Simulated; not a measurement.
**CoGe4Ru3: further runs on a relaxed guess**

This session takes a relaxed cell of CoGe4Ru3 and sets out to compute bands, density of states and charges.

Program: an electronic-structure code. Level of theory: DFT PBE, scalar-relativistic, plane waves, PAW. These are calculated values, not measurements.

1 further run of the same task is left out (set aside as unsound or not needed).

## 1. The starting structure

It takes space group C2/m (No. 12, monoclinic). Conventional cell: a = 12.758 Å, b = 3.767 Å, c = 5.150 Å, α = 90.00°, β = 90.91°, γ = 90.00°. Co (site symmetry 2/m) has 6 Ge at 2.38 to 2.49 Å and 2 Ru at 2.57 Å as nearest neighbours. Ge (site symmetry m) has 5 Ru at 2.48 to 2.67 Å and 1 Co at 2.49 Å as nearest neighbours. Ge (site symmetry m) has 2 Co at 2.38 Å and 4 Ru at 2.49 to 2.51 Å as nearest neighbours. Ru (site symmetry 2/m) has 6 Ge at 2.48 to 2.49 Å and 2 Co at 2.57 Å and 2 Ru at 2.84 Å as nearest neighbours. Ru (site symmetry m) is surrounded by 6 Ge at 2.51 to 2.67 Å and 1 Co at 2.78 Å and 1 Ru at 2.84 Å.

Coordinates:

```
Co Ge Ru
1.0
     6.37904   -1.88329   -0.00813
     6.37904    1.88329   -0.00813
    -0.07565    0.00000    5.14906
Co Ge Ru
1 4 3
Cartesian
  -0.0378 0.0000 2.5745
  10.6156 0.0000 1.2367
  2.0668 0.0000 3.8961
  7.2039 0.0000 1.3930
  5.4785 0.0000 3.7398
  0.0000 0.0000 0.0000
  10.2038 0.0000 3.7379
  2.4786 0.0000 1.3949
```

It is the end of an earlier relaxation with the same method, from a generated guess; it is a trial structure. At a tolerance of 0.05 Å it has space group C2/m (No. 12); it has 15.46 Å³/atom, an uncorrected energy of -0.15 eV/atom over the elements.

## 2. Electronic structure at the relaxed geometry

Contents of input.yaml:

```yaml
crystal:
  lattice:
    - [6.3790368576, -1.8832852586, -0.0081324851]
    - [6.3790368576, 1.8832852586, -0.0081324851]
    - [-0.0756533455, 0.0, 5.1490617406]
  atoms:
    - { symbol: Co, position: [0.0, 0.0, 0.5] }
    - { symbol: Ge, position: [0.8335068323, 0.8335068323, 0.2428106915] }
    - { symbol: Ge, position: [0.1664931677, 0.1664931677, 0.7571893085] }
    - { symbol: Ge, position: [0.5662723413, 0.5662723413, 0.2723166188] }
    - { symbol: Ge, position: [0.4337276587, 0.4337276587, 0.7276833812] }
    - { symbol: Ru, position: [0.0, 0.0, 0.0] }
    - { symbol: Ru, position: [0.8041112118, 0.8041112118, 0.7284732879] }
    - { symbol: Ru, position: [0.1958887882, 0.1958887882, 0.2715267121] }
basis:
  ecutwfc: 420
kpoints:
  mp_grid: { grid: [10, 10, 8] }
  band_path:
    path:
      - [[0.0, 0.0, 0.0], [-0.27179576, 0.27179576, 0.0]]
      - [[-0.72820424, -0.27179576, 0.0], [-0.5, -0.5, 0.0], [0.0, 0.0, 0.0], [-0.5, -0.5, 0.5], [-0.72906637, -0.27093363, 0.5]]
      - [[-0.27093363, 0.27093363, 0.5], [0.0, 0.0, 0.5], [0.0, 0.0, 0.0]]
      - [[-0.5, 0.0, 0.5], [0.0, 0.0, 0.0], [-0.5, 0.0, 0.0]]
    npoints: 14
hamiltonian:
  xc: pbe
scf:
  occupations: { method: gaussian, width: 0.1 }
  n_extra_bands: 20
output:
  forces: true
  stress: true
  eigenvalues: true
  populations: true
  dos: { projected: true, de: 0.02, nscf_kmesh: { grid: [12, 12, 10] } }
  bader: true
  write_density: true
  write_potential: true
  elf: true
  volumetric_format: npy
```

Run with:

```sh
dft run input.yaml --threads 4 --pin off --max-ram 8192MiB --backend cpu --events-out ev --progress --plain --runs-dir out
```

The log of the run:

```text
Warning: RAYON_NUM_THREADS=4 ignored (pool sized by the plan → 4); use --threads N
scf.n_extra_bands = 20 over 61 filled bands (N_el = 121.0): the run solves 81 bands
Engine: dft, aarch64-unknown-linux-gnu
Pseudopotentials: kind: paw
Pseudopotential: Co, paw, valence charge 17, recommended cutoff 420 eV (normal), Co.paw
Pseudopotential: Ge, paw, valence charge 14, recommended cutoff 420 eV (normal), Ge.paw
Pseudopotential: Ru, paw, valence charge 16, recommended cutoff 420 eV (normal), Ru.paw
Functional definition: PBE
  parameter kappa = 0.804
  parameter beta = 0.06672455060314922
  exchange = pbe_x(kappa = kappa, mu = beta*pi^2/3)
  correlation = pbe_c(beta = beta)
Crystal: 8 atoms, lattice volume = 123.715 Å³
Basis set: ecut = 420 eV, 2427 PW (Γ), exchange–correlation on 90×90×72 points (8 copies of the dense FFT grid, shifted against one another)
Bands: 81, of which v1, the nominal top of the filled ones, is band 61 counted from 1 (60 counted from 0)
Symmetry: 4 space group operations
Space group: C2/m (ITA 12), of the structure as read, at distance tolerance 5.0e-5 Å
k-points: 227 of 800
Non-local potential: Co, projectors of the file, l = 0: 3, l = 1: 2, l = 2: 3, l = 3: 1
Non-local potential: Ge, projectors of the file, l = 0: 2, l = 1: 2, l = 2: 3, l = 3: 1
Non-local potential: Ru, projectors of the file, l = 0: 3, l = 1: 2, l = 2: 2, l = 3: 1
PAW form: soft (Blöchl's): semilocal exchange-correlation on the pseudo side does not see the compensation charge
PAW one-centre angular grid: Co, 590 points (default); XC on 64 Gauss nodes
PAW one-centre angular grid: Ge, 590 points (default); XC on 64 Gauss nodes
PAW one-centre angular grid: Ru, 590 points (default); XC on 64 Gauss nodes
Initial density: superposition of atomic densities (neutral atoms: chi_scale 0, normalization atom), corrected by the library's trained network
Initial wavefunctions: pseudopotential atomic-orbital guess
Functional: x = pbe(κ = 0.804, μ = 0.2195149727645171), c = pbe(β = 0.06672455060314922)
SCF iter   1: F=—  HF=-39943.387084 eV  |F-HF|=—  |Δ(HF+E_count)|=         —  Δρ=6.83e-3  dr2=8.75e-2  ethr=1.77e-3  ⟨swp⟩=5.1  Hψ=63244  notcnv=0  defer=932
preconditioner: auto → Kerker (q_TF=auto, 2.718 Å⁻¹)  [metal: Δε(μ)=0.006 eV  Ē_g=18.678 eV  σ=0.100 eV  W_gap=0.03  n_scr=44 (ndim 8)  ℏωp=31.5 eV  f_vac=0.002  D(μ)=3.33/eV (n_scr^D=22)]
SCF iter   2: F=—  HF=-39943.383394 eV  |F-HF|=—  |Δ(HF+E_count)|=   3.69e-3  Δρ=3.71e-3  dr2=3.54e-2  ethr=7.23e-5  ⟨swp⟩=1.1  Hψ=21375  notcnv=0  defer=1302
SCF iter   3: F=—  HF=-39943.380180 eV  |F-HF|=—  |Δ(HF+E_count)|=   3.21e-3  Δρ=7.58e-4  dr2=2.41e-3  ethr=2.93e-5  ⟨swp⟩=1.3  Hψ=15672  notcnv=0  defer=1302
SCF iter   4: F=—  HF=-39943.379866 eV  |F-HF|=—  |Δ(HF+E_count)|=   3.14e-4  Δρ=3.14e-4  dr2=2.30e-4  ethr=1.99e-6  ⟨swp⟩=2.0  Hψ=21834  notcnv=0  defer=1302
SCF iter   5: F=—  HF=-39943.379787 eV  |F-HF|=—  |Δ(HF+E_count)|=   7.92e-5  Δρ=1.51e-4  dr2=4.00e-5  ethr=1.90e-7  ⟨swp⟩=2.1  Hψ=25840  notcnv=0  defer=1302
SCF iter   6: F=—  HF=-39943.379709 eV  |F-HF|=—  |Δ(HF+E_count)|=   7.80e-5  Δρ=6.13e-5  dr2=4.98e-6  ethr=3.30e-8  ⟨swp⟩=2.0  Hψ=23995  notcnv=0  defer=1302
SCF iter   7: F=—  HF=-39943.379709 eV  |F-HF|=—  |Δ(HF+E_count)|=   2.42e-7  Δρ=1.77e-5  dr2=4.14e-7  ethr=4.11e-9  ⟨swp⟩=2.0  Hψ=23045  notcnv=0  defer=1302
SCF iter   8: F=-39943.379709 eV  HF=-39943.379709 eV  |F-HF|=1.00e-8  |Δ(HF+E_count)|=   7.53e-8  Δρ=5.49e-6  dr2=5.13e-8  ethr=8.26e-11  ⟨swp⟩=13.2  Hψ=124291  notcnv=0
SCF 1 converged in 8 iterations: F = -39943.379709 eV  dr2 = 5.13e-8
NSCF: frozen V_eff on 130 k-points
NSCF: frozen V_eff on 398 k-points
SCF converged after 8 iterations
Free energy (F): -39943.379709 eV
Harris-Foulkes:  -39943.379709 eV  (|F-HF|=1.00e-8)
Internal energy: -39943.362822 eV  (E = F + TS)
E sigma→0 (E₀):  -39943.371266 eV
Entropy (-TS):   -0.016887 eV (-2.111 meV/atom)
Fermi energy:    15.731227 eV
--- Per-component energies (eV) ---
  E_band       = -975.878096
  E_kinetic    = 2454.856356
  E_local      = -16812.865245  (includes V_loc(G=0)·N_el)
  E_nonlocal   = 3168.372586
  E_hartree    = 6907.054495
  E_xc         = -1035.019933
  E_vxc        = -1184.373555  (∫ρ·V_xc dr)
  E_paw        = -19983.863683  (= ΣΔE_a)
  E_vpaw       = -2415.969273  (= ΣTr[D̂ρ^β])
  E_aug_tail   = 0.000803  (compensation charges beyond the density's cutoff)
  E_ewald      = -14641.898199
  E_smearing   = -0.016887  (= −TS)
  E_closure    = -0.000000  (closes the sum)
  Σ components = -39943.379709   (vs F -39943.379709, Δ=0.00e0)
--- Forces (eV/Å), atoms counted from 1 ---
  atom   1  Co     0.00000000     0.00000000    -0.00000000
  atom   2  Ge     0.00379829     0.00000000    -0.00754992
  atom   3  Ge    -0.00379829    -0.00000000     0.00754992
  atom   4  Ge     0.00176783    -0.00000000     0.00092789
  atom   5  Ge    -0.00176783     0.00000000    -0.00092789
  atom   6  Ru    -0.00000000     0.00000000     0.00000000
  atom   7  Ru     0.00577476    -0.00000000     0.00218554
  atom   8  Ru    -0.00577476     0.00000000    -0.00218554
  max |Σ_I F_I| component: 1.30e-18 eV/Å
--- Stress (GPa, compression-positive) ---
       -0.018669      -0.000000      -0.000667
       -0.000000      -0.022074      -0.000000
       -0.000669      -0.000000       0.002165
  P = ⅓ Tr σ = -0.0129 GPa (-0.129 kbar)
--- Band table (eV; the first three rows and the last of 227) ---
  k-point 0: bands = ["-78.8723", "-56.5253", "-56.4923", "-56.4917", "-42.2841", "-42.1615", "-42.1393", "-26.7685", "-26.6209", "-26.5946", "-26.5703", "-26.5650", "-26.5286", "-26.4810", "-26.4708", "-26.4562", "-8.7032", "-8.6815", "-8.6719", "-8.6577", "-8.6539", "-8.6481", "-8.6343", "-8.6334", "-8.6254", "-8.6053", "-8.5999", "-8.5935", "-8.5787", "-8.5740", "-8.5618", "-8.5583", "-8.5456", "-8.5443", "-8.5433", "-8.5300", "3.9334", "7.0090", "7.0878", "7.5611", "10.2607", "10.7875", "11.1448", "11.9243", "11.9981", "12.3628", "12.4763", "12.7288", "13.0506", "13.4355", "13.4404", "13.6114", "13.7350", "13.8799", "14.2118", "14.7896", "15.1285", "15.1756", "15.4165", "15.4751", "16.9756", "17.1465", "17.3518", "17.6827", "17.9551", "18.1457", "18.7196", "19.6152", "19.7662", "20.1289", "20.9220", "21.2265", "22.2658", "23.0389", "23.8311", "24.4006", "25.0917", "25.4831", "25.6178", "26.8917", "26.9736"]
  k-point 1: bands = ["-78.8723", "-56.5253", "-56.4933", "-56.4907", "-42.2840", "-42.1615", "-42.1393", "-26.7700", "-26.6197", "-26.5956", "-26.5704", "-26.5626", "-26.5287", "-26.4801", "-26.4728", "-26.4570", "-8.7032", "-8.6822", "-8.6713", "-8.6586", "-8.6524", "-8.6484", "-8.6355", "-8.6325", "-8.6243", "-8.6051", "-8.5992", "-8.5938", "-8.5787", "-8.5739", "-8.5618", "-8.5584", "-8.5453", "-8.5438", "-8.5428", "-8.5303", "4.0216", "6.9976", "7.1784", "7.3490", "10.3019", "10.7299", "11.1802", "11.9252", "12.0771", "12.3255", "12.4381", "12.7372", "13.0646", "13.3486", "13.4502", "13.5923", "13.7120", "13.8248", "14.1664", "14.7981", "15.0399", "15.1835", "15.3199", "15.4425", "16.6974", "17.3908", "17.4442", "17.5556", "18.2236", "18.4713", "19.1288", "19.6570", "19.7487", "20.0318", "20.9782", "21.3524", "22.0655", "22.8722", "22.9688", "25.3675", "25.4156", "25.4818", "25.9092", "26.6306", "26.6984"]
  k-point 2: bands = ["-78.8723", "-56.5252", "-56.4944", "-56.4898", "-42.2838", "-42.1615", "-42.1391", "-26.7735", "-26.6170", "-26.5980", "-26.5697", "-26.5572", "-26.5290", "-26.4782", "-26.4780", "-26.4589", "-8.7026", "-8.6853", "-8.6682", "-8.6597", "-8.6496", "-8.6496", "-8.6374", "-8.6317", "-8.6214", "-8.6052", "-8.5977", "-8.5945", "-8.5789", "-8.5738", "-8.5618", "-8.5586", "-8.5446", "-8.5425", "-8.5413", "-8.5309", "4.2805", "6.6631", "7.1617", "7.4200", "10.2636", "10.6989", "11.2752", "11.7598", "12.1122", "12.2396", "12.4169", "12.8685", "12.9829", "13.3207", "13.3891", "13.5202", "13.7002", "13.8236", "14.0849", "14.8327", "14.8526", "14.9530", "15.3311", "15.4420", "16.4758", "17.3442", "17.5632", "17.9267", "18.4444", "19.0909", "19.6811", "19.7538", "19.9264", "20.1794", "21.3180", "21.5499", "21.7582", "21.7820", "22.8508", "25.2697", "25.5723", "26.1230", "26.1499", "26.5766", "26.6125"]
  k-point 226: bands = ["-78.8723", "-56.5253", "-56.4924", "-56.4917", "-42.2835", "-42.1615", "-42.1389", "-26.7702", "-26.6124", "-26.6091", "-26.5731", "-26.5619", "-26.5288", "-26.4768", "-26.4706", "-26.4604", "-8.6990", "-8.6928", "-8.6605", "-8.6591", "-8.6538", "-8.6445", "-8.6390", "-8.6301", "-8.6175", "-8.6081", "-8.5952", "-8.5938", "-8.5790", "-8.5760", "-8.5619", "-8.5598", "-8.5420", "-8.5401", "-8.5392", "-8.5353", "5.5264", "5.9934", "6.4483", "6.6288", "10.8461", "11.3037", "11.5188", "12.0500", "12.1103", "12.2687", "12.4514", "12.7069", "13.0979", "13.1322", "13.4756", "13.5209", "13.6614", "13.8328", "14.5676", "14.6534", "14.6544", "14.6569", "14.7122", "14.8387", "16.5854", "16.7002", "17.8330", "18.1585", "18.3273", "18.6017", "18.8760", "20.0937", "21.0658", "21.3129", "21.7865", "21.8247", "22.9291", "22.9450", "23.2531", "24.1144", "24.2911", "24.3526", "25.1977", "25.2129", "26.2116"]
--- Löwdin populations: 8 sites ---
  site symbol       q [e]
     0     Co     16.5417
     1     Ge     14.0627
     2     Ge     14.0627
     3     Ge     14.0253
     4     Ge     14.0253
     5     Ru     15.9860
     6     Ru     15.9356
     7     Ru     15.9356
  spilling = 0.003513 (of n_electrons = 121.000000)
--- Bader charges: 8 sites ---
  site symbol  charge [e]  shift [e]
     0     Co     -0.1090     0.0040
     1     Ge      0.2048     0.0010
     2     Ge      0.2048     0.0010
     3     Ge      0.2871     0.0002
     4     Ge      0.2870     0.0002
     5     Ru     -0.3656     0.0026
     6     Ru     -0.2545     0.0015
     7     Ru     -0.2545     0.0015
  estimated error of the sums over rays = 6.1e-4 e
```

Wall time 2 min (4 threads of Arm Neoverse V2, shared host); peak memory 2.6 GiB.

Site by site:

| atom | Löwdin electrons | Bader charge (e) | Bader volume (Å³) |
| --- | --- | --- | --- |
| Co1 | 16.54 | -0.11 | 11.2 |
| Ge2 | 14.06 | +0.20 | 16.1 |
| Ge3 | 14.06 | +0.20 | 16.1 |
| Ge4 | 14.03 | +0.29 | 14.4 |
| Ge5 | 14.03 | +0.29 | 14.4 |
| Ru6 | 15.99 | -0.37 | 16.1 |
| Ru7 | 15.94 | -0.25 | 17.7 |
| Ru8 | 15.94 | -0.25 | 17.7 |

The Löwdin counts miss 0.42 of the 121 electrons, which the atomic orbitals do not span, so they are no charges.

bands.tsv at the labelled points (eV, zero at the Fermi level; the bands nearest the Fermi level):

| point | band 57 | band 58 | band 59 | band 60 | band 61 | band 62 | band 63 | band 64 |
| --- | --- | --- | --- | --- | --- | --- | --- | --- |
| Γ | -0.60 | -0.56 | -0.32 | -0.26 | 1.24 | 1.42 | 1.62 | 1.95 |
| C | -0.76 | -0.73 | -0.67 | -0.47 | -0.41 | -0.07 | 0.35 | 0.69 |
| C2 | -0.76 | -0.73 | -0.67 | -0.47 | -0.41 | -0.07 | 0.35 | 0.69 |
| Y2 | -0.85 | -0.63 | -0.59 | -0.27 | -0.15 | 0.42 | 1.46 | 2.21 |
| Γ | -0.60 | -0.56 | -0.32 | -0.26 | 1.24 | 1.42 | 1.62 | 1.95 |
| M2 | -1.08 | -1.07 | -1.02 | -0.89 | 0.85 | 0.97 | 2.10 | 2.43 |
| D | -1.02 | -0.93 | -0.70 | -0.51 | -0.35 | -0.18 | 0.32 | 1.05 |
| D2 | -1.02 | -0.93 | -0.70 | -0.51 | -0.35 | -0.18 | 0.32 | 1.05 |
| A | -0.76 | -0.73 | -0.73 | -0.32 | 0.69 | 1.58 | 2.02 | 2.90 |
| Γ | -0.60 | -0.56 | -0.32 | -0.26 | 1.24 | 1.42 | 1.62 | 1.95 |
| L2 | -0.97 | -0.85 | -0.57 | -0.56 | -0.45 | -0.42 | 0.15 | 0.97 |
| Γ | -0.60 | -0.56 | -0.32 | -0.26 | 1.24 | 1.42 | 1.62 | 1.95 |
| V2 | -0.85 | -0.72 | -0.68 | -0.56 | -0.46 | -0.32 | 0.37 | 0.57 |

Counts of states by energy window (eV from the Fermi level), total and by projection:

```csv
from,to,total,Co 3d,Ge 4s,Ge 4p,Ru 4d
-8,-7,0.22,0.01,0.16,0.01,0.03
-7,-6,0.11,0.01,0.01,0.04,0.04
-6,-5,2.10,0.08,0.09,0.99,0.66
-5,-4,5.43,0.46,0.14,2.28,2.20
-4,-3,7.10,0.72,0.12,2.18,3.88
-3,-2,8.76,1.62,0.09,1.92,4.93
-2,-1,9.17,2.55,0.13,1.27,5.00
-1,0,8.35,2.47,0.15,0.70,4.85
0,1,3.83,0.70,0.13,0.91,1.91
1,2,4.49,0.42,0.34,1.56,1.93
2,3,3.35,0.28,0.41,1.49,0.97
3,4,3.37,0.15,0.43,1.73,0.77
4,5,3.53,0.12,0.25,2.17,0.56
5,6,3.45,0.09,0.14,2.05,0.53
```

A further 80 or so states lie below the table's range.

Axes a, b and c in the maps are those of this run's conventional cell (a, b, c = 12.758, 3.767, 5.150 Å).

Density in a lattice plane of the grid's cell (edges 12.76 and 5.15 Å, at 0.000 of the third edge), which holds Co and Ge and Ru.

Ten even steps from ' ' (0.05 e/Å³) to '@' (57.00 e/Å³):
```
                                                
        ##          ==--              ....      
                                                
@@..                                          ..
                                                
        ....              --==          ##      
                                                
..                                              
```
Columns run along the first of these edges and rows up along the second, over one cell in 24 and 8 even steps from the bottom left corner. Atoms in the plane (fractional): Co at (1.00, 0.50), Ge at (0.83, 0.24), Ge at (0.17, 0.76), Ge at (0.57, 0.27), Ge at (0.43, 0.73), Ru at (0.00, 0.00), Ru at (0.80, 0.73), Ru at (0.20, 0.27).

ELF in the same plane.

Values, 6 rows by 12 columns:
```
0.42 0.44 0.06 0.40 0.31 0.19 0.35 0.06 0.20 0.38 0.60 0.27
0.19 0.45 0.11 0.41 0.37 0.05 0.34 0.05 0.21 0.55 0.65 0.25
0.98 0.18 0.33 0.18 0.11 0.31 0.49 0.31 0.11 0.18 0.33 0.18
0.19 0.25 0.65 0.55 0.21 0.05 0.34 0.05 0.37 0.41 0.11 0.45
0.42 0.27 0.60 0.38 0.20 0.06 0.35 0.19 0.31 0.40 0.06 0.44
0.14 0.23 0.40 0.23 0.07 0.24 0.36 0.24 0.07 0.23 0.40 0.23
```
Columns run along the first of these edges and rows up along the second, over one cell in 12 and 6 even steps from the bottom left corner. Atoms in the plane (fractional): Co at (1.00, 0.50), Ge at (0.83, 0.24), Ge at (0.17, 0.76), Ge at (0.57, 0.27), Ge at (0.43, 0.73), Ru at (0.00, 0.00), Ru at (0.80, 0.73), Ru at (0.20, 0.27).

Both are smooth fields of the valence electrons: close to the nuclei they are not physical.

Maxima of ELF outside the ion cores: 0.51 beside Ge, off the lines to its neighbours, 1.1 Å from Ge; 0.51 on the Ge–Ru line, 1.2 Å from Ge; 0.49 on the Ge–Ge line, 1.5 Å from Ge.

(Continued in part 2 of 2.)
